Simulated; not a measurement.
The system is Ge2W.

```xyz
3
Lattice="-1.6600 1.6600 4.0960 1.6600 -1.6600 4.0960 1.6600 1.6600 -4.0960" Properties=species:S:1:pos:R:3 pbc="T T T"
W     0.0000    0.0000    0.0000
Ge    0.0000    0.0000    5.4616
Ge    0.0000    0.0000    2.7304
```

| Item | Value |
| --- | --- |
| Program | unnamed code |
| Task | relaxation of cell and atoms |
| Functional | PBE0 |
| Potentials or basis | built-in PAW |
| Cutoff | 420 eV (not typed: the program's choice for these potentials) |
| k mesh | 6 × 6 × 6 |
| Occupations | fermi-dirac, width 0.05 eV |
| Spin | no spin polarisation |

At the start: volume 15.05 Å³/atom.

Problem. Where does the relaxation end?

Solution. It ends after 6 steps and the volume is 14.90 Å³/atom (-1.0 %); space group I4/mmm (No. 139, to 0.05 Å).

The path:
```tsv
step	energy change (eV)	largest force (eV/Å)	volume (Å³)
1	0.0000	0.7828	45.15
2	-0.0043	0.6791	44.03
3	-0.0325	0.0825	44.68
4	-0.0329	0.0005	44.71
5	-0.0330	0.0004	44.69
6	-0.0327	0.0005	44.69
```

Final structure:
```yaml
crystal:
  lattice:
    - [-1.65659, 1.65659, 4.07121]
    - [1.65659, -1.65659, 4.07121]
    - [1.65659, 1.65659, -4.07121]
  atoms:
    - { symbol: W, position: [0.00000, 0.00000, 0.00000] }
    - { symbol: Ge, position: [0.66249, 0.66249, 0.00000] }
    - { symbol: Ge, position: [0.33751, 0.33751, 0.00000] }
```

Caveat: the k mesh is coarse (spacing up to 0.45 Å⁻¹), so the values aren't converged, least of all with exact exchange; the plane-wave basis is chosen anew once the cell has moved, so the energies of steps on either side of that aren't comparable; the PAW data sets come from PBE, with cores solved anew for the run's functional, which leaves a small shift of forces and pressure.

Timing: the PBE0 cell relaxation behind this (3 atoms in its input) took 2.6 min of wall time on one NVIDIA H100 GPU, with 2 threads of AMD EPYC 7R13 (Zen 3). The host was shared, so the time is rough. The program was a development build.
